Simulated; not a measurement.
# Al3Ni2: short molecular dynamics

This session takes Al3Ni2 and sets out to follow short trajectories in a supercell.

Program: an electronic-structure code. Level of theory: DFT PBE, scalar-relativistic, plane waves, PAW. These are calculated values, not measurements.

2 further runs of the same task are left out: 2 set aside as unsound or not needed.

### Step 1. Starting point

The structure is trigonal, space group P-3m1 (No. 164). The conventional cell has a = 4.043 Å, b = 4.043 Å, c = 4.905 Å, α = 90.00°, β = 90.00°, γ = 120.00°. Al (site symmetry -3m) is surrounded by 6 Ni at 2.44 Å. Al (site symmetry 3m) has 5 Ni at 2.45 to 2.54 Å and 3 Al at 2.75 Å in its first shell of neighbours. Ni (site symmetry 3m) has 8 Al at 2.44 to 2.54 Å and 3 Ni at 2.74 Å in its first shell of neighbours.

Structure file:

```cif
data_structure
_symmetry_space_group_name_H-M 'P 1'
_symmetry_Int_Tables_number 1
_cell_length_a 8.0855
_cell_length_b 8.0855
_cell_length_c 9.8107
_cell_angle_alpha 90.000
_cell_angle_beta 90.000
_cell_angle_gamma 120.000
_cell_volume 555.45
loop_
_atom_site_label
_atom_site_type_symbol
_atom_site_fract_x
_atom_site_fract_y
_atom_site_fract_z
_atom_site_occupancy
Al1 Al 0.00000 0.50000 0.50000 1
Al2 Al 0.00000 0.50000 0.00000 1
Al3 Al 0.50000 0.50000 0.50000 1
Al4 Al 0.50000 0.50000 0.00000 1
Al5 Al 0.00000 0.00000 0.50000 1
Al6 Al 0.00000 0.00000 0.00000 1
Al7 Al 0.50000 0.00000 0.50000 1
Al8 Al 0.50000 0.00000 0.00000 1
Al9 Al 0.33333 0.16667 0.32381 1
Al10 Al 0.33333 0.16667 0.82381 1
Al11 Al 0.83333 0.16667 0.32381 1
Al12 Al 0.83333 0.16667 0.82381 1
Al13 Al 0.33333 0.66667 0.32381 1
Al14 Al 0.33333 0.66667 0.82381 1
Al15 Al 0.83333 0.66667 0.32381 1
Al16 Al 0.83333 0.66667 0.82381 1
Al17 Al 0.66667 0.33333 0.17619 1
Al18 Al 0.66667 0.33333 0.67619 1
Al19 Al 0.16667 0.33333 0.17619 1
Al20 Al 0.16667 0.33333 0.67619 1
Al21 Al 0.66667 0.83333 0.17619 1
Al22 Al 0.66667 0.83333 0.67619 1
Al23 Al 0.16667 0.83333 0.17619 1
Al24 Al 0.16667 0.83333 0.67619 1
Ni1 Ni 0.33333 0.16667 0.07329 1
Ni2 Ni 0.33333 0.16667 0.57329 1
Ni3 Ni 0.83333 0.16667 0.07329 1
Ni4 Ni 0.83333 0.16667 0.57329 1
Ni5 Ni 0.33333 0.66667 0.07329 1
Ni6 Ni 0.33333 0.66667 0.57329 1
Ni7 Ni 0.83333 0.66667 0.07329 1
Ni8 Ni 0.83333 0.66667 0.57329 1
Ni9 Ni 0.66667 0.33333 0.42671 1
Ni10 Ni 0.66667 0.33333 0.92671 1
Ni11 Ni 0.16667 0.33333 0.42671 1
Ni12 Ni 0.16667 0.33333 0.92671 1
Ni13 Ni 0.66667 0.83333 0.42671 1
Ni14 Ni 0.66667 0.83333 0.92671 1
Ni15 Ni 0.16667 0.83333 0.42671 1
Ni16 Ni 0.16667 0.83333 0.92671 1
```

It goes back to an entry of the Materials Project, which need not be the stable form.

It is built from the cell relaxed beforehand with the same method (13.89 Å³/atom).

### Step 2. Reference: the perfect supercell

Input file input.yaml:

```yaml
crystal:
  lattice:
    - [4.0427420993, -7.0022347179, 0.0]
    - [4.0427420993, 7.0022347179, 0.0]
    - [0.0, 0.0, 9.810731846]
  atoms:
    - { symbol: Al, position: [0.0, 0.5, 0.5] }
    - { symbol: Al, position: [0.0, 0.5, 0.0] }
    - { symbol: Al, position: [0.5, 0.5, 0.5] }
    - { symbol: Al, position: [0.5, 0.5, 0.0] }
    - { symbol: Al, position: [0.0, 0.0, 0.5] }
    - { symbol: Al, position: [0.0, 0.0, 0.0] }
    - { symbol: Al, position: [0.5, 0.0, 0.5] }
    - { symbol: Al, position: [0.5, 0.0, 0.0] }
    - { symbol: Al, position: [0.3333333333, 0.1666666667, 0.3238080516] }
    - { symbol: Al, position: [0.3333333333, 0.1666666667, 0.8238080516] }
    - { symbol: Al, position: [0.8333333333, 0.1666666667, 0.3238080516] }
    - { symbol: Al, position: [0.8333333333, 0.1666666667, 0.8238080516] }
    - { symbol: Al, position: [0.3333333333, 0.6666666667, 0.3238080516] }
    - { symbol: Al, position: [0.3333333333, 0.6666666667, 0.8238080516] }
    - { symbol: Al, position: [0.8333333333, 0.6666666667, 0.3238080516] }
    - { symbol: Al, position: [0.8333333333, 0.6666666667, 0.8238080516] }
    - { symbol: Al, position: [0.6666666667, 0.3333333333, 0.1761919484] }
    - { symbol: Al, position: [0.6666666667, 0.3333333333, 0.6761919484] }
    - { symbol: Al, position: [0.1666666667, 0.3333333333, 0.1761919484] }
    - { symbol: Al, position: [0.1666666667, 0.3333333333, 0.6761919484] }
    - { symbol: Al, position: [0.6666666667, 0.8333333333, 0.1761919484] }
    - { symbol: Al, position: [0.6666666667, 0.8333333333, 0.6761919484] }
    - { symbol: Al, position: [0.1666666667, 0.8333333333, 0.1761919484] }
    - { symbol: Al, position: [0.1666666667, 0.8333333333, 0.6761919484] }
    - { symbol: Ni, position: [0.3333333333, 0.1666666667, 0.0732922455] }
    - { symbol: Ni, position: [0.3333333333, 0.1666666667, 0.5732922455] }
    - { symbol: Ni, position: [0.8333333333, 0.1666666667, 0.0732922455] }
    - { symbol: Ni, position: [0.8333333333, 0.1666666667, 0.5732922455] }
    - { symbol: Ni, position: [0.3333333333, 0.6666666667, 0.0732922455] }
    - { symbol: Ni, position: [0.3333333333, 0.6666666667, 0.5732922455] }
    - { symbol: Ni, position: [0.8333333333, 0.6666666667, 0.0732922455] }
    - { symbol: Ni, position: [0.8333333333, 0.6666666667, 0.5732922455] }
    - { symbol: Ni, position: [0.6666666667, 0.3333333333, 0.4267077545] }
    - { symbol: Ni, position: [0.6666666667, 0.3333333333, 0.9267077545] }
    - { symbol: Ni, position: [0.1666666667, 0.3333333333, 0.4267077545] }
    - { symbol: Ni, position: [0.1666666667, 0.3333333333, 0.9267077545] }
    - { symbol: Ni, position: [0.6666666667, 0.8333333333, 0.4267077545] }
    - { symbol: Ni, position: [0.6666666667, 0.8333333333, 0.9267077545] }
    - { symbol: Ni, position: [0.1666666667, 0.8333333333, 0.4267077545] }
    - { symbol: Ni, position: [0.1666666667, 0.8333333333, 0.9267077545] }
  symmetry: { detect: false }
basis:
  ecutwfc: 420
kpoints:
  mp_grid: { grid: [3, 3, 2], shift: [0.0, 0.0, 0.5] }
hamiltonian:
  xc: pbe
scf:
  occupations: { method: gaussian, width: 0.1 }
output:
  forces: true
  stress: true
  eigenvalues: true
```

Launch:

```console
$ dft run input.yaml --threads 4 --pin off --max-ram 9216MiB --backend cpu --events-out ev --progress --plain --runs-dir out
```

Output (excerpt; [...] marks lines left out):

```text
Warning: RAYON_NUM_THREADS=4 ignored (pool sized by the plan → 4); use --threads N
[...]
Pseudopotentials: kind: paw
Pseudopotential: Al, paw, valence charge 3, recommended cutoff 420 eV (normal), Al.paw
Pseudopotential: Ni, paw, valence charge 18, recommended cutoff 420 eV (normal), Ni.paw
Functional definition: PBE
[...]
Crystal: 40 atoms, lattice volume = 555.449 Å³
Basis set: ecut = 420 eV, 10911 PW (Γ), exchange–correlation on 120×120×144 points (8 copies of the dense FFT grid, shifted against one another)
Bands: 220, of which v1, the nominal top of the filled ones, is band 180 counted from 1 (179 counted from 0)
Symmetry: 1 space group operations
k-points: 9 of 18 (time reversal used)
[...]
SCF iter   1: F=—  HF=-106360.011338 eV  |F-HF|=—  |Δ(HF+E_count)|=         —  Δρ=2.86e-3  dr2=2.40e-2  ethr=1.77e-3  ⟨swp⟩=7.4  Hψ=8428  notcnv=0  defer=43
[...]
SCF iter   8: F=-106360.011122 eV  HF=-106360.011122 eV  |F-HF|=6.91e-9  |Δ(HF+E_count)|=   1.41e-8  Δρ=1.34e-6  dr2=8.23e-9  ethr=2.78e-11  ⟨swp⟩=13.6  Hψ=10884  notcnv=0
[...]
SCF converged after 8 iterations
Free energy (F): -106360.011122 eV
[...]
E sigma→0 (E₀):  -106359.975887 eV
Entropy (-TS):   -0.070470 eV (-1.762 meV/atom)
Fermi energy:    10.963017 eV
[...]
--- Forces (eV/Å), atoms counted from 1 ---
  atom   1  Al    -0.00000013     0.00000009    -0.00000001
  atom   2  Al    -0.00000034     0.00000007     0.00000005
  atom   3  Al    -0.00000009    -0.00000024    -0.00000003
  atom   4  Al     0.00000014    -0.00000027     0.00000012
  atom   5  Al     0.00000021     0.00000007     0.00000012
  atom   6  Al    -0.00000011     0.00000023    -0.00000004
  atom   7  Al     0.00000023     0.00000014     0.00000005
  atom   8  Al     0.00000036    -0.00000010    -0.00000006
[...]
--- Stress (GPa, compression-positive) ---
       -0.669544      -0.000000       0.000000
       -0.000000      -0.669544      -0.000000
        0.000000      -0.000000       1.361053
  P = ⅓ Tr σ = 0.0073 GPa (0.073 kbar)
--- Band table (eV; the first three rows and the last of 9) ---
[...]
```

Run time: 67 s. Hardware: 4 threads of Intel Xeon at 2.50GHz (Skylake/Cascade Lake), shared host; peak memory 2.7 GiB.

### Step 3. The perfect supercell under the smearing of the next run

input.yaml: that of step 2 with these lines changed.

```diff
@@ -46,3 +46,2 @@
     - { symbol: Ni, position: [0.1666666667, 0.8333333333, 0.9267077545] }
-  symmetry: { detect: false }
 basis:
@@ -54,3 +53,3 @@
 scf:
-  occupations: { method: gaussian, width: 0.1 }
+  occupations: { method: fermi_dirac, width: 0.2585 }
 output:
```

Launch:

```console
$ dft run input.yaml --threads 4 --pin off --max-ram 9216MiB --backend cpu --events-out ev --progress --plain --runs-dir out
```

Output (excerpt; [...] marks lines left out):

```text
[...]
SCF converged after 8 iterations
Free energy (F): -106361.361047 eV
[...]
E sigma→0 (E₀):  -106359.897350 eV
Entropy (-TS):   -2.927394 eV (-73.185 meV/atom)
Fermi energy:    11.013477 eV
[...]
--- Forces (eV/Å), atoms counted from 1 ---
  atom   1  Al     0.00000000     0.00000000    -0.00000000
  atom   2  Al    -0.00000000    -0.00000000     0.00000000
  atom   3  Al    -0.00000000    -0.00000000     0.00000000
  atom   4  Al    -0.00000000     0.00000000    -0.00000000
  atom   5  Al     0.00000000     0.00000000     0.00000000
  atom   6  Al    -0.00000000     0.00000000    -0.00000000
  atom   7  Al    -0.00000000     0.00000000     0.00000000
  atom   8  Al     0.00000000     0.00000000     0.00000000
[...]
--- Stress (GPa, compression-positive) ---
        0.190562      -0.000000      -0.000000
       -0.000000       0.190562      -0.000000
       -0.000000      -0.000000       0.958766
  P = ⅓ Tr σ = 0.4466 GPa (4.466 kbar)
--- Band table (eV) ---
[...]
```

Run time: 22 s. Hardware: 4 threads of Intel Xeon at 2.50GHz (Skylake/Cascade Lake), shared host; peak memory 2.4 GiB.

### Step 4. Molecular dynamics, 3000 K

31 steps of 3 fs with a Langevin thermostat, velocities drawn for 3000 K, at 1.06 times the reference volume.

input.yaml: that of step 3 with these lines changed.

```diff
@@ -2,5 +2,5 @@
   lattice:
-    - [4.0427420993, -7.0022347179, 0.0]
-    - [4.0427420993, 7.0022347179, 0.0]
-    - [0.0, 0.0, 9.810731846]
+    - [4.1220316822, -7.139568304, 0.0]
+    - [4.1220316822, 7.139568304, 0.0]
+    - [0.0, 0.0, 10.0031479875]
   atoms:
@@ -54,2 +54,4 @@
   occupations: { method: fermi_dirac, width: 0.2585 }
+  lower_state_search: "off"
+  convergence: { dr2_threshold: 1.0e-07 }
 output:
@@ -57,2 +59,9 @@
   stress: true
-  eigenvalues: true
+md:
+  timestep: 3.0
+  n_steps: 31
+  ensemble: nvt_langevin
+  temperature: 3000.0
+  initial_velocities: maxwell_boltzmann
+  seed: 54235
+  friction: 0.02
```

Launch:

```console
$ dft run input.yaml --threads 4 --pin off --max-ram 9216MiB --backend cpu --events-out ev --progress --plain --runs-dir out
```

Output (excerpt; [...] marks lines left out):

```text
Warning: md: disabling space-group detection — thermal motion breaks the input geometry's symmetry, so no spatial operation reduces the k-mesh or symmetrises the density; time reversal is kept, so that k and −k are solved as one point where they differ and the mesh holds both, and exact [...]
Warning: output.stress: scf.convergence.dr2_threshold = 1e-7 eV (the SCF's general default) is looser than the 4e-9 eV advised for a printed stress (1e-10 eV for each atom of the cell: 40). What an SCF threshold leaves in a stress goes as its square root, and in the free energy as the [...]
Warning: RAYON_NUM_THREADS=4 ignored (pool sized by the plan → 4); use --threads N
band count auto-derived: 232 (N_el = 360.0; filled up to band 180; 220 by the electrons, moments and atoms)
[...]
[... 4 set-up lines as earlier in the session ...]
[...]
Crystal: 40 atoms, lattice volume = 588.776 Å³
Basis set: ecut = 420 eV, 11511 PW (Γ), exchange–correlation on 120×120×144 points (8 copies of the dense FFT grid, shifted against one another)
Bands: 232, of which v1, the nominal top of the filled ones, is band 180 counted from 1 (179 counted from 0)
[... 1 set-up line as earlier in the session ...]
k-points: 9 of 18 (time reversal used)
[...]
SCF iter   1: F=—  HF=-106360.707144 eV  |F-HF|=—  |Δ(HF+E_count)|=         —  Δρ=2.39e-3  dr2=1.40e-2  ethr=1.77e-3  ⟨swp⟩=11.8  Hψ=10750  notcnv=0
[...]
md step     0: t =     0.00 fs  T =  2925.0 K  F+E_penalty+E_count = -106360.70681307 eV  E_kin = 15.123420 eV  P_inst = -3.6266 GPa  (8 SCF iters)
[...]
md step     1: t =     3.00 fs  T =  3100.6 K  F+E_penalty+E_count = -106360.44697462 eV  E_kin = 16.031567 eV  P_inst = -3.3183 GPa  (9 SCF iters)
[...]
```

### Step 5. The output, continued: dynamics (nvt_langevin) at 3000 K, volume x 1.06

The log, continued (excerpt; [...] marks lines left out):

```text
SCF iter   1: F=—  HF=-106359.766398 eV  |F-HF|=—  |Δ(HF+E_count)|=         —  Δρ=4.78e-3  dr2=3.41e-1  ethr=9.36e-5  ⟨swp⟩=1.0  Hψ=11838  notcnv=0
[...]
md step     2: t =     6.00 fs  T =  3049.6 K  F+E_penalty+E_count = -106359.67912805 eV  E_kin = 15.767768 eV  P_inst = -2.7732 GPa  (9 SCF iters)
[...]
md step     9: t =    27.00 fs  T =  1967.9 K  F+E_penalty+E_count = -106350.67730965 eV  E_kin = 10.174577 eV  P_inst = 3.2093 GPa  (8 SCF iters)
[...]
md step    16: t =    48.00 fs  T =  2284.9 K  F+E_penalty+E_count = -106347.73515586 eV  E_kin = 11.814084 eV  P_inst = 5.3525 GPa  (8 SCF iters)
[...]
md step    23: t =    69.00 fs  T =  2436.6 K  F+E_penalty+E_count = -106346.95643726 eV  E_kin = 12.598158 eV  P_inst = 5.6335 GPa  (8 SCF iters)
[...]
SCF converged after 9 iterations
Free energy (F): -106343.842150 eV
[...]
E sigma→0 (E₀):  -106341.996826 eV
Entropy (-TS):   -3.690647 eV (-92.266 meV/atom)
Fermi energy:    10.251285 eV
[...]
--- Forces (eV/Å), atoms counted from 1 ---
  atom   1  Al    -0.12443251    -0.19151383     0.16478129
  atom   2  Al     0.83802154     1.60310772    -0.51612888
  atom   3  Al    -1.04071861     1.49339417     1.10271206
  atom   4  Al    -0.71858017    -2.08559289    -0.34076346
  atom   5  Al     0.00316671     0.33593178    -0.70709149
  atom   6  Al     3.63589516    -1.92501311    -0.35512874
  atom   7  Al    -2.38712168    -1.09575808     0.70091929
  atom   8  Al    -0.22324373     0.32732508     0.60044654
[...]
--- Stress (GPa, compression-positive) ---
        2.075953       1.961149       0.929549
        1.961149       5.864727       1.579123
        0.929550       1.579123       6.929889
  P = ⅓ Tr σ = 4.9569 GPa (49.569 kbar)
--- MD trajectory: 31 steps, t = 0.0 → 93.0 fs ---
  final state: T = 2772.5 K   F+E_penalty+E_count = -106343.84214970 eV   E_kin = 14.334876 eV
```

Wall time 42 min (4 threads of Intel Xeon at 2.50GHz (Skylake/Cascade Lake), shared host); peak memory 3.6 GiB.

### Step 6. Along the run

Step by step (energy changes from step 0; pressure with its kinetic part):

```
time (fs)  T (K)  potential (meV/atom)  pressure (GPa)
      0.0   2925                   0.0            -3.6
      3.0   3101                   6.5            -3.3
      6.0   3050                  25.7            -2.8
      9.0   2748                  55.2            -2.1
     12.0   2395                  91.6            -1.3
     15.0   2477                 132.5             0.1
     18.0   2188                 173.5             1.1
     21.0   1923                 207.7             1.9
     24.0   2000                 232.8             2.7
     27.0   1968                 250.7             3.2
     30.0   2143                 262.5             3.7
     33.0   2159                 271.5             4.0
     36.0   2513                 279.5             4.5
     39.0   2677                 291.3             4.9
     42.0   2629                 304.8             5.1
     45.0   2316                 316.5             5.1
     48.0   2285                 324.3             5.4
     51.0   2224                 329.7             5.5
     54.0   2271                 335.4             5.7
     57.0   2231                 337.9             5.7
     60.0   2376                 337.5             5.7
     63.0   2478                 338.3             5.7
     66.0   2387                 340.9             5.6
     69.0   2437                 343.8             5.6
     72.0   2674                 349.3             5.9
     75.0   2835                 356.9             6.2
     78.0   2594                 362.2             6.0
     81.0   2352                 367.1             5.8
     84.0   2556                 375.1             6.1
     87.0   2892                 388.7             6.8
     90.0   2788                 404.7             7.1
     93.0   2772                 421.6             7.6
```

Positions and forces at chosen times:

```xyz
40
Lattice="4.122 -7.140 0.000 4.122 7.140 0.000 0.000 0.000 10.003" Properties=species:S:1:pos:R:3:forces:R:3 pbc="T T T" time_fs=93.0 T_K=2772
Al    1.986    3.201    4.930   -0.124   -0.192    0.165
Al    1.704    3.320   -0.048    0.838    1.603   -0.516
Al    4.091   -0.626    4.832   -1.041    1.493    1.103
Al    4.193    0.370   -0.129   -0.719   -2.086   -0.341
Al   -0.004   -0.492    5.462    0.003    0.336   -0.707
Al   -0.255    0.410    0.134    3.636   -1.925   -0.355
Al    2.217   -3.737    4.084   -2.387   -1.096    0.701
Al    1.988   -3.811   -0.524   -0.223    0.327    0.600
Al    1.992   -1.072    3.316   -0.687   -2.274    0.648
Al    1.586   -1.344    8.364   -0.056   -0.349    0.815
Al    4.502   -5.173    3.083   -1.152    0.175    0.991
Al    4.146   -5.027    7.594    0.319   -0.621    3.366
Al    3.904    2.496    3.039    0.371   -0.082    1.541
Al    3.963    2.432    8.090   -0.115   -2.276    1.794
Al    5.951   -0.783    3.106    0.568   -1.760   -3.085
Al    5.682   -1.135    8.277    1.716   -0.801    0.363
Al    4.274   -2.536    1.913   -0.423    0.936   -4.549
Al    4.540   -2.603    6.850   -1.876   -0.871   -1.726
Al    2.169    0.760    1.820    0.603    3.352   -0.775
Al    2.132    0.313    6.675    1.281    2.301   -0.281
Al    5.845    1.416    1.384    1.989   -0.103    2.122
Al    6.001    0.852    6.563    0.245    0.104   -0.999
Al    3.934    4.910    1.749    0.308    0.096   -2.336
Al    3.643    4.269    6.744    0.210    2.214   -1.358
Ni    2.435   -1.102    0.899   -0.835   -2.262   -1.485
Ni    2.117   -1.986    5.962   -0.333    0.418   -0.526
Ni    3.940   -4.724    0.885   -0.227    1.372   -0.530
Ni    3.855   -5.265    5.506    1.966    1.263   -1.028
Ni    3.968    2.439    0.811   -1.294    1.479   -1.790
Ni    4.127    1.915    5.825   -0.854    0.675   -1.104
Ni    6.300   -0.810    0.529   -2.039   -2.456    1.182
Ni    6.049   -1.648    5.185    0.269    0.551    2.923
Ni    4.124   -2.843    3.884    1.541    0.885    4.354
Ni    3.693   -2.210    9.160    1.354   -0.417    0.328
Ni    2.440    1.045    4.318   -1.108   -0.639   -0.764
Ni    2.043    1.138    9.361   -0.612   -0.777   -1.119
Ni    6.473    1.013    4.130   -1.688    0.784    0.059
Ni    6.373    0.932    8.754   -1.145    2.234    0.729
Ni    3.670    4.941    3.888    2.074   -1.432    1.116
Ni    3.818    4.636    9.209   -0.354   -0.181    0.475
```

Pair distribution functions g(r) over the second half, up to half the cell's height:

```csv
r (Å),Al-Ni,Al-Al,Ni-Ni
1.95,0.0,0.0,0.0
2.05,0.4,0.0,0.0
2.15,1.2,0.0,0.0
2.25,2.7,0.1,0.2
2.35,3.7,0.4,0.5
2.45,4.3,0.9,1.4
2.55,4.1,1.2,0.4
2.65,2.8,1.2,1.7
2.75,2.0,2.0,1.1
2.85,1.5,1.9,0.8
2.95,0.6,1.6,1.0
3.05,0.4,1.3,1.0
3.15,0.4,1.1,0.7
3.25,0.2,1.0,0.5
3.35,0.1,0.6,0.6
3.45,0.0,0.7,0.4
```

(Part 1 of 2 ends here.)
